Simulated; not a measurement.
# Nb2SnTe3: what a guessed cell relaxes into, part 2 of 3

Aim: relax a trial structure of Nb2SnTe3 and see where it ends.

DFT PBE, scalar-relativistic, plane waves, PAW.

### 4 Relaxation on the finer mesh

Input file input.yaml:

```yaml
crystal:
  lattice:
    - [4.10401044, 0.0, 0.0]
    - [0.0, 4.10401044, 0.0]
    - [0.0, 0.0, 9.0028521]
  atoms:
    - { symbol: Nb, position: [0.0, 0.5, 0.73723203], spin: 0.9 }
    - { symbol: Nb, position: [0.5, 0.0, 0.26276797], spin: 0.9 }
    - { symbol: Sn, position: [0.0, 0.0, 0.0] }
    - { symbol: Te, position: [0.5, 0.5, 0.0] }
    - { symbol: Te, position: [0.0, 0.5, 0.37740001] }
    - { symbol: Te, position: [0.5, 0.0, 0.62259999] }
basis:
  ecutwfc: 420
kpoints:
  mp_grid: { grid: [10, 10, 4] }
hamiltonian:
  xc: pbe
scf:
  occupations: { method: gaussian, width: 0.1 }
output:
  forces: true
  stress: true
  eigenvalues: true
  populations: true
  write_density: true
  write_potential: true
  elf: true
  volumetric_format: npy
magnetization:
  spin_polarized: true
relax:
  adjacent_minimum: "off"
  f_tol: 0.01
  max_steps: 80
  cell: { stress_tol: 0.05 }
```

Run with:

```sh
> dft run input.yaml --threads 1 --pin off --max-ram 2560MiB --backend cpu --events-out ev --progress --plain --runs-dir out
```

The log of the run:

```text
Warning: RAYON_NUM_THREADS=1 ignored (pool sized by the plan → 1); use --threads N
Engine: dft, aarch64-unknown-linux-gnu
Pseudopotentials: kind: paw
Pseudopotential: Nb, paw, valence charge 13, recommended cutoff 420 eV (normal), Nb.paw
Pseudopotential: Sn, paw, valence charge 14, recommended cutoff 420 eV (normal), Sn.paw
Pseudopotential: Te, paw, valence charge 16, recommended cutoff 420 eV (normal), Te.paw
Functional definition: PBE
  parameter kappa = 0.804
  parameter beta = 0.06672455060314922
  exchange = pbe_x(kappa = kappa, mu = beta*pi^2/3)
  correlation = pbe_c(beta = beta)
Crystal: 6 atoms, lattice volume = 151.634 Å³
Basis set: ecut = 420 eV, 2975 PW (Γ), exchange–correlation on 60×60×128 points (8 copies of the dense FFT grid, shifted against one another)
Bands: 54, of which v1, the nominal top of the filled ones, is band 44 counted from 1 (43 counted from 0)
Symmetry: 8 space group operations
Space group: P-4m2 (ITA 115), of the structure as read, at distance tolerance 5.3e-5 Å
Magnetic group: BNS 115.283 (UNI 943), of the structure as read, at distance tolerance 5.3e-5 Å
k-points: 63 of 400 (time reversal used)
Non-local potential: Nb, projectors of the file, l = 0: 3, l = 1: 2, l = 2: 2, l = 3: 1
Non-local potential: Sn, projectors of the file, l = 0: 2, l = 1: 2, l = 2: 2, l = 3: 2
Non-local potential: Te, projectors of the file, l = 0: 2, l = 1: 2, l = 2: 2, l = 3: 2
PAW form: soft (Blöchl's): semilocal exchange-correlation on the pseudo side does not see the compensation charge
PAW one-centre angular grid: Nb, 590 points (default); XC on 64 Gauss nodes
PAW one-centre angular grid: Sn, 590 points (default); XC on 64 Gauss nodes
PAW one-centre angular grid: Te, 590 points (default); XC on 64 Gauss nodes
Initial density: superposition of atomic densities (chi_scale 0.1, normalization cell)
Starting moments: Σ|m| = 1.8 μB on 2 of 6 sites
Initial wavefunctions: pseudopotential atomic-orbital guess
Functional: x = pbe(κ = 0.804, μ = 0.2195149727645171), c = pbe(β = 0.06672455060314922)
SCF iter   1: F=—  HF=-36067.877842 eV  |F-HF|=—  |Δ(HF+E_count)|=         —  Δρ=1.94e-2 (↑1.94e-2 ↓1.86e-2)  dr2=3.89e0  dr2_m=5.63e-3  M=1.735 μB ∫|m|=1.802 μB  β_m=0.30  ethr=3.10e-3  ⟨swp⟩=6.7  Hψ=28110  notcnv=0
Mixer restart at iter 1: flushing history
preconditioner: auto → Kerker (q_TF=auto, 2.492 Å⁻¹)  [metal: Δε(μ)=0.003 eV  Ē_g=6.773 eV  σ=0.100 eV  W_gap=0.01  n_scr=38 (ndim 8)  ℏωp=17.1 eV  f_vac=0.000  D(μ)=6.43/eV (n_scr^D=54)]
spin=Collinear: Kerker preconditioning applied to the charge; magnetization (m = ρ↑ − ρ↓) channel mixes plain (no charge-response kernel on spin).
SCF iter   2: F=—  HF=-36067.924029 eV  |F-HF|=—  |Δ(HF+E_count)|=   4.62e-2  Δρ=1.41e-2 (↑1.40e-2 ↓1.41e-2)  dr2=2.06e0  dr2_m=3.11e-3  M=1.729 μB ∫|m|=1.808 μB  β_m=0.65  ethr=3.10e-3  ⟨swp⟩=2.0  Hψ=8808  notcnv=0  defer=257
SCF iter   3: F=—  HF=-36067.607522 eV  |F-HF|=—  |Δ(HF+E_count)|=   3.17e-1  Δρ=4.07e-3 (↑4.07e-3 ↓2.94e-3)  dr2=8.06e-2  dr2_m=2.13e-3  M=1.768 μB ∫|m|=1.884 μB  β_m=0.82  ethr=2.34e-3  ⟨swp⟩=3.0  Hψ=12015  notcnv=0  defer=270
SCF iter   4: F=—  HF=-36067.714937 eV  |F-HF|=—  |Δ(HF+E_count)|=         —  Δρ=3.22e-3 (↑3.22e-3 ↓3.22e-3)  dr2=1.17e-2  dr2_m=1.30e-2  M=2.115 μB ∫|m|=2.267 μB  β_m=0.82  ethr=9.16e-5  ⟨swp⟩=2.2  Hψ=14458  notcnv=0  defer=298
SCF iter   5: F=—  HF=-36067.715359 eV  |F-HF|=—  |Δ(HF+E_count)|=   4.22e-4  Δρ=2.15e-3 (↑2.15e-3 ↓1.88e-3)  dr2=4.03e-3  dr2_m=5.35e-3  M=2.257 μB ∫|m|=2.447 μB  β_m=0.91  ethr=1.33e-5  ⟨swp⟩=2.0  Hψ=9077  notcnv=0  defer=298
SCF iter   6: F=—  HF=-36067.716676 eV  |F-HF|=—  |Δ(HF+E_count)|=   1.32e-3  Δρ=9.61e-4 (↑9.12e-4 ↓9.61e-4)  dr2=5.74e-4  dr2_m=1.13e-3  M=2.378 μB ∫|m|=2.613 μB  β_m=0.96  ethr=4.58e-6  ⟨swp⟩=2.0  Hψ=11058  notcnv=0  defer=298
SCF iter   7: F=—  HF=-36067.716886 eV  |F-HF|=—  |Δ(HF+E_count)|=   2.10e-4  Δρ=2.73e-4 (↑2.73e-4 ↓2.46e-4)  dr2=8.53e-5  dr2_m=8.55e-5  M=2.452 μB ∫|m|=2.712 μB  β_m=0.96  ethr=6.53e-7  ⟨swp⟩=2.1  Hψ=12477  notcnv=0  defer=298
SCF iter   8: F=—  HF=-36067.716926 eV  |F-HF|=—  |Δ(HF+E_count)|=   4.01e-5  Δρ=1.17e-4 (↑1.17e-4 ↓2.95e-5)  dr2=6.74e-5  dr2_m=4.72e-6  M=2.476 μB ∫|m|=2.745 μB  β_m=0.98  ethr=9.69e-8  ⟨swp⟩=2.0  Hψ=12458  notcnv=0  defer=298
SCF iter   9: F=—  HF=-36067.716925 eV  |F-HF|=—  |Δ(HF+E_count)|=   1.80e-6  Δρ=2.28e-5 (↑2.09e-5 ↓2.28e-5)  dr2=2.35e-6  dr2_m=4.97e-7  M=2.481 μB ∫|m|=2.752 μB  β_m=0.99  ethr=7.65e-8  ⟨swp⟩=2.0  Hψ=7921  notcnv=0  defer=298
SCF iter  10: F=—  HF=-36067.716925 eV  |F-HF|=—  |Δ(HF+E_count)|=   1.01e-7  Δρ=1.69e-5 (↑1.69e-5 ↓7.64e-6)  dr2=1.06e-6  dr2_m=1.74e-7  M=2.479 μB ∫|m|=2.748 μB  β_m=0.93  ethr=2.67e-9  ⟨swp⟩=2.0  Hψ=11197  notcnv=0  defer=298
SCF iter  11: F=—  HF=-36067.716925 eV  |F-HF|=—  |Δ(HF+E_count)|=   5.11e-8  Δρ=2.47e-6 (↑2.47e-6 ↓2.43e-6)  dr2=3.22e-8  dr2_m=5.89e-9  M=2.479 μB ∫|m|=2.749 μB  β_m=0.92  ethr=1.20e-9  ⟨swp⟩=2.1  Hψ=9708  notcnv=0  defer=298
SCF iter  12: F=-36067.716925 eV  HF=-36067.716925 eV  |F-HF|=4.69e-8  |Δ(HF+E_count)|=   7.89e-9  Δρ=1.84e-6 (↑1.84e-6 ↓1.50e-6)  dr2=5.23e-8  dr2_m=1.46e-10  M=2.479 μB ∫|m|=2.749 μB  ethr=3.66e-11  ⟨swp⟩=13.2  Hψ=46318  notcnv=0
SCF 1 converged in 12 iterations: F = -36067.716925 eV  dr2 = 5.23e-8
relax step   1: F+E_penalty+E_count = -36067.71692464 eV  Δ(F+E_penalty+E_count) = +0.000e0 eV  max|allowed force component| = 2.647e-1 eV/Å  Δτ_max = 0.0000 Å  P = -2.654 GPa  Ω = 151.634 Å³  (12 SCF iters, dr2 threshold 1.00e-7 eV, accepted)
[... from here on, the SCF cycles and remarks between the steps are left out ...]
relax step   2: F+E_penalty+E_count = -36068.05582498 eV  Δ(F+E_penalty+E_count) = -3.389e-1 eV  max|allowed force component| = 2.394e-1 eV/Å  Δτ_max = 0.0328 Å  P = -0.162 GPa  Ω = 145.366 Å³  energy of the carried Pulay correction = +1.213e-3 eV  (9 SCF iters, dr2 threshold 6.00e-7 eV, accepted)
relax step   3: F+E_penalty+E_count = -36068.27471184 eV  Δ(F+E_penalty+E_count) = -2.189e-1 eV  max|allowed force component| = 1.499e-1 eV/Å  Δτ_max = 0.0608 Å  P = +0.398 GPa  Ω = 144.291 Å³  energy of the carried Pulay correction = +1.426e-3 eV  (12 SCF iters, dr2 threshold 6.00e-7 eV, accepted)
relax step   4: F+E_penalty+E_count = -36068.27991676 eV  Δ(F+E_penalty+E_count) = -5.205e-3 eV  max|allowed force component| = 2.099e-1 eV/Å  Δτ_max = 0.0672 Å  P = -0.088 GPa  Ω = 145.568 Å³  energy of the carried Pulay correction = +1.173e-3 eV  (8 SCF iters, dr2 threshold 6.00e-7 eV, accepted)
relax step   5: F+E_penalty+E_count = -36068.29281499 eV  Δ(F+E_penalty+E_count) = -1.290e-2 eV  max|allowed force component| = 4.092e-2 eV/Å  Δτ_max = 0.0375 Å  P = -0.039 GPa  Ω = 145.277 Å³  energy of the carried Pulay correction = +1.231e-3 eV  (8 SCF iters, dr2 threshold 6.00e-7 eV, accepted)
relax step   6: F+E_penalty+E_count = -36068.29293339 eV  Δ(F+E_penalty+E_count) = -1.184e-4 eV  max|allowed force component| = 2.805e-2 eV/Å  Δτ_max = 0.0090 Å  P = +0.032 GPa  Ω = 145.221 Å³  energy of the carried Pulay correction = +1.242e-3 eV  (8 SCF iters, dr2 threshold 1.05e-7 eV, accepted)
relax step   7: F+E_penalty+E_count = -36068.29302378 eV  Δ(F+E_penalty+E_count) = -9.039e-5 eV  max|allowed force component| = 6.243e-4 eV/Å  Δτ_max = 0.0036 Å  P = -0.016 GPa  Ω = 145.266 Å³  energy of the carried Pulay correction = +1.233e-3 eV  (8 SCF iters, dr2 threshold 4.92e-8 eV, accepted)
relax step   8: F+E_penalty+E_count = -36068.29271452 eV  Δ(F+E_penalty+E_count) = +3.093e-4 eV  max|allowed force component| = 6.591e-4 eV/Å  Δτ_max = 0.0000 Å  P = -0.022 GPa  Ω = 145.266 Å³  stress off target by 3.78e-2 GPa  SCF on the basis re-selected at this cell (its energy is not comparable with the rows above)  (8 SCF iters)
basis re-selected at this cell: Δ(F+E_penalty+E_count) = +3.093e-4 eV, ΔP = -0.006 GPa vs the last step (what re-selecting the basis moved, of the pressure what is left beyond the Pulay correction that the steps carried, after the strain that the cell walked since its last selection, with what the two solves' SCF thresholds leave and, on support functions, any second-order correction that the steps lacked; it is no measure of the basis error at this ecutwfc). The dense FFT grid was sized anew with the basis: this SCF ran on 30×30×54 points, the steps before it on 30×30×64, so part of this shift can come from that change (see relax.cell in the input reference). This SCF's stress stands 3.78e-2 GPa from its target on what of the cell is left free (relax.cell.stress_tol is 5.00e-2 GPa) and its largest allowed force component is 6.59e-4 eV/Å (relax.f_tol is 1.00e-2 eV/Å): within both
an SCF from antiferromagnetic starting moments (-0.90, 0.90, 0.00, 0.00, 0.00, 0.00 Bohr magnetons, atom by atom) was not made, so that it is not known whether that order lies lower: the deck asks for what bars it, or types moments that do (magnetization.spin_polarized, in the input reference, names some of the keys), or the run goes by scf.lower_state_search: light, the default, which as a rule tries one only behind a close that has lost an order of both signs, or on which an open d or half-filled 4f shell of a PAW file has lost a moment that was set nearer to Hund's than to what is left; or, under a Hubbard U, one that names an f shell that the input leaves bare beside given moments, or a larger moment for a shell of low spin that is given one. standard, with a start from the atoms, tries one behind each close (in a relaxation, ahead of its steps or at their end). To set out from that order, type those moments (crystal.atoms[].spin; where shells were raised to Hund's moment, beside crystal.symmetry.detect: false) under scf.lower_state_search: light. The bands of the close that named these starting moments, or of the one ahead of a search that led to it (under cold or Methfessel-Paxton smearing those of the Gaussian ahead of it) read a cost of +22.88 meV for the turn to them, carried on from a small turn (+22.88 by the pairs of d shells alone)
SCF converged after 8 iterations
Magnetization: 1.6560 μB (44.8280 up, 43.1720 down)
Absolute magnetization: 1.8536 μB (∫|ρ↑−ρ↓|, with the PAW one-centre terms)
Spin contamination: 0.0397 ħ² per cell (⟨S²⟩ above its minimum at these occupations)
Per-site moments (μB) at R_I (Å): [(0.6633850660561157, 1.2120492372943579), (0.6633850660561151, 1.2120492372943577), (-0.011600849097155372, 1.2120492372943577), (-0.010201721166578824, 1.2120492372943577), (-0.018079223507863142, 1.2331590255361033), (-0.018079223507863337, 1.2331590255361033)]
Free energy (F): -36068.292715 eV
Harris-Foulkes:  -36068.292715 eV  (|F-HF|=0.00e0)
Internal energy: -36068.261587 eV  (E = F + TS)
E sigma→0 (E₀):  -36068.277151 eV
Entropy (-TS):   -0.031128 eV (-5.188 meV/atom)
Fermi energy:    13.840102 eV
--- Per-component energies (eV) ---
  E_band       = -888.951998
  E_kinetic    = 1516.112648
  E_local      = -5476.817560  (includes V_loc(G=0)·N_el)
  E_nonlocal   = -718.832168
  E_hartree    = 3169.256179
  E_xc         = -1105.260619
  E_vxc        = -833.235920  (∫ρ·V_xc dr)
  E_paw        = -24273.677848  (= ΣΔE_a)
  E_vpaw       = -1714.690869  (= ΣTr[D̂ρ^β])
  E_aug_tail   = -0.000574  (compensation charges beyond the density's cutoff)
  E_ewald      = -9179.041644
  E_smearing   = -0.031128  (= −TS)
  E_closure    = 0.000000  (closes the sum)
  Σ components = -36068.292715   (vs F -36068.292715, Δ=0.00e0)
--- Forces (eV/Å), atoms counted from 1 ---
  atom   1  Nb     0.00000000     0.00000000     0.00003291
  atom   2  Nb    -0.00000000     0.00000000    -0.00003291
  atom   3  Sn     0.00000000     0.00000000    -0.00000000
  atom   4  Te    -0.00000000     0.00000000     0.00000000
  atom   5  Te    -0.00000000     0.00000000     0.00065913
  atom   6  Te     0.00000000     0.00000000    -0.00065913
  max |Σ_I F_I| component: 8.57e-18 eV/Å
--- Stress (GPa, compression-positive) ---
       -0.013795      -0.000000      -0.000000
       -0.000000      -0.013795      -0.000000
       -0.000000      -0.000000      -0.037795
  P = ⅓ Tr σ = -0.0218 GPa (-0.218 kbar)
--- Band table (eV; the first three rows and the last of 126) ---
  k-point 0 ↑: bands = ["-41.9648", "-41.9646", "-24.2410", "-24.2387", "-24.1717", "-24.1717", "-24.1460", "-23.5125", "-23.5081", "-23.5069", "-23.5045", "-23.5045", "-23.5038", "-23.5015", "-23.5013", "-23.4971", "-23.4971", "-18.1427", "-18.1427", "-18.0524", "-18.0524", "-18.0279", "-18.0144", "-7.7325", "-7.7263", "-7.6213", "-7.6213", "-7.6030", "-0.0071", "1.6015", "2.5422", "7.5117", "8.3939", "8.9770", "8.9770", "9.5568", "10.4462", "10.4462", "10.8423", "12.5540", "12.5540", "12.9054", "13.0749", "13.2647", "13.2971", "13.2971", "13.4049", "13.4694", "14.7401", "15.8891", "15.8891", "15.9917", "17.7816", "17.8268"]
[... 3 lines left out ...]
--- Relaxed structure (7 steps of the walk, 7 accepted, 1 SCFs on fresh bases) ---
  F+E_penalty+E_count = -36068.29271452 eV   max|allowed force component| = 6.591e-4 eV/Å   (the final SCF, on the basis selected at the relaxed cell)
  cell:  # Å, volume = 145.2661 Å³
    - [4.260797959550503, 4.8172585962220325e-34, 2.5722327985740174e-17]
    - [9.263958838888524e-34, 4.260797959550503, -1.2228425667332852e-33]
    - [5.642634635288833e-17, -2.6825152934757512e-33, 8.001699816418348]
  atoms:
    - { symbol: Nb, position: [-6.009474959854055e-19, 0.5, 0.7471019727312624] }
    - { symbol: Nb, position: [0.5, -4.20396650318195e-35, 0.2528980272687374] }
    - { symbol: Sn, position: [8.466593004082704e-34, 6.941433063393441e-35, -1.9268599069586038e-19] }
    - { symbol: Te, position: [0.5, 0.5, -1.926859906958608e-19] }
    - { symbol: Te, position: [2.376531555838313e-19, 0.5, 0.3734968020638889] }
    - { symbol: Te, position: [0.5, -9.483366297875562e-35, 0.626503197936111] }
--- Löwdin populations: 6 sites ---
  site symbol       q [e]    m [muB]
     0     Nb     12.9447     0.8726
     1     Nb     12.9447     0.8726
     2     Sn     14.0694    -0.0449
     3     Te     15.5875    -0.0327
     4     Te     16.0470    -0.0245
     5     Te     16.0470    -0.0245
  spilling = 0.004086 (of n_electrons = 88.000000)
```

Wall time 25 min (1 thread of Arm Neoverse V1, shared host); peak memory 0.92 GiB.

Step by step:

| step | energy from step 1 (eV/cell) | largest force component (eV/Å) | pressure (GPa) | volume (Å³) |
| --- | --- | --- | --- | --- |
| 1 | 0.0000 | 0.2647 | -2.65 | 151.63 |
| 2 | -0.3389 | 0.2394 | -0.16 | 145.37 |
| 3 | -0.5578 | 0.1499 | 0.40 | 144.29 |
| 4 | -0.5630 | 0.2099 | -0.09 | 145.57 |
| 5 | -0.5759 | 0.0409 | -0.04 | 145.28 |
| 6 | -0.5760 | 0.0281 | 0.03 | 145.22 |
| 7 | -0.5761 | 0.0006 | -0.02 | 145.27 |
| 8 | -0.5758 | 0.0007 | -0.02 | 145.27 |

Step 1 is the start. Step 8 repeats the geometry before it on a plane-wave basis chosen anew for that cell, so its energy need not be comparable with the rows above.

|  | before | after | change |
| --- | --- | --- | --- |
| a (Å) | 4.104 | 4.261 | +3.8 % |
| b (Å) | 4.104 | 4.261 | +3.8 % |
| c (Å) | 9.003 | 8.002 | -11.1 % |
| volume (Å³/atom) | 25.27 | 24.21 | -4.2 % |
| shortest distance (Å) | 2.902 | 2.938 | +1.3 % |
| space group (0.01 Å) | P-4m2 | P-4m2 | same |

Forces and stress were held to the start's 8 operations: a distortion of lower symmetry was not tested.

By site:

| atom | moment in the atom's sphere (μB) | Löwdin electrons |
| --- | --- | --- |
| Nb1 | 0.66 | 12.94 |
| Nb2 | 0.66 | 12.94 |
| Sn3 | -0.01 | 14.07 |
| Te4 | -0.01 | 15.59 |
| Te5 | -0.02 | 16.05 |
| Te6 | -0.02 | 16.05 |

The Löwdin counts miss 0.36 of the 88 electrons, which the atomic orbitals do not span, so they are no charges.

Density in a lattice plane of the grid's cell (edges 4.26 and 8.00 Å, at 0.000 of the third edge), which holds Nb and Sn and Te.

Ten even steps from '0' (0.04 e/Å³) to '9' (16.66 e/Å³):
```
420000000002
000000000000
000000000000
000000000000
000000000000
000001210000
000015851000
000015851000
000001210000
000000000000
000000000000
000000000000
000000100000
000002220000
000012221000
000002220000
000000000000
000000000000
420000000002
951000000015
```
Columns run along the first of these edges and rows up along the second, over one cell in 12 and 20 even steps from the bottom left corner. Atoms in the plane (fractional): Nb at (0.50, 0.25), Sn at (0.00, 1.00), Te at (0.50, 0.63).

ELF in the same plane.

Ten even steps from ' ' (0.00) to '@' (0.77):
```
  ..----::..  ..::----..
--====--..      ..--====
++++==::..........::==++
====----==++++++==----==
::::--**##******##**--::
..::**##**==::==**##**::
..--####==  ..  ==####--
..::****==      ==****::
  ..==****==--==****==..
    ::++##%%##%%##++::  
    ..--**%%%%%%**--..  
........::------::......
........==##%%##==......
......::%%@@##@@%%::....
::::..--@@##..##@@--..::
==++==--%%@@%%@@%%--==++
++++##++==**##**==++##++
--====**++::..::++**====
  ..--==++--::--++==--..
    ::----::..::----::  
```
Columns run along the first of these edges and rows up along the second, over one cell in 12 and 20 even steps from the bottom left corner. Atoms in the plane (fractional): Nb at (0.50, 0.25), Sn at (0.00, 1.00), Te at (0.50, 0.63).

Both are smooth fields of the valence electrons: close to the nuclei they are not physical.

Spin density (up less down) in a lattice plane of the grid's cell (edges 4.26 and 8.00 Å, at 0.000 of the third edge), which holds Nb and Sn and Te.

Ten even steps from ' ' (-0.01 e/Å³) to '@' (0.19 e/Å³):
```
                        
                        
                        
                        
                        
                        
                        
                        
                        
                        
                        
          ......        
      ..::==**==::..    
    ..--**######**--..  
    ..==@@%%##%%@@==..  
    ..--****##****--..  
      ..::==++==::..    
        ....::....      
                        
                        
```
Columns run along the first of these edges and rows up along the second, over one cell in 12 and 20 even steps from the bottom left corner. Atoms in the plane (fractional): Nb at (0.50, 0.25), Sn at (0.00, 1.00), Te at (0.50, 0.63).

Maxima of ELF outside the ion cores: 0.76 on the Te–Nb line, 1.3 Å from Te; 0.57 on the Sn–Nb line, 1.4 Å from Sn; 0.53 beside Te, off the lines to its neighbours, 1.2 Å from Te.

(Part 2 of 3 ends here.)
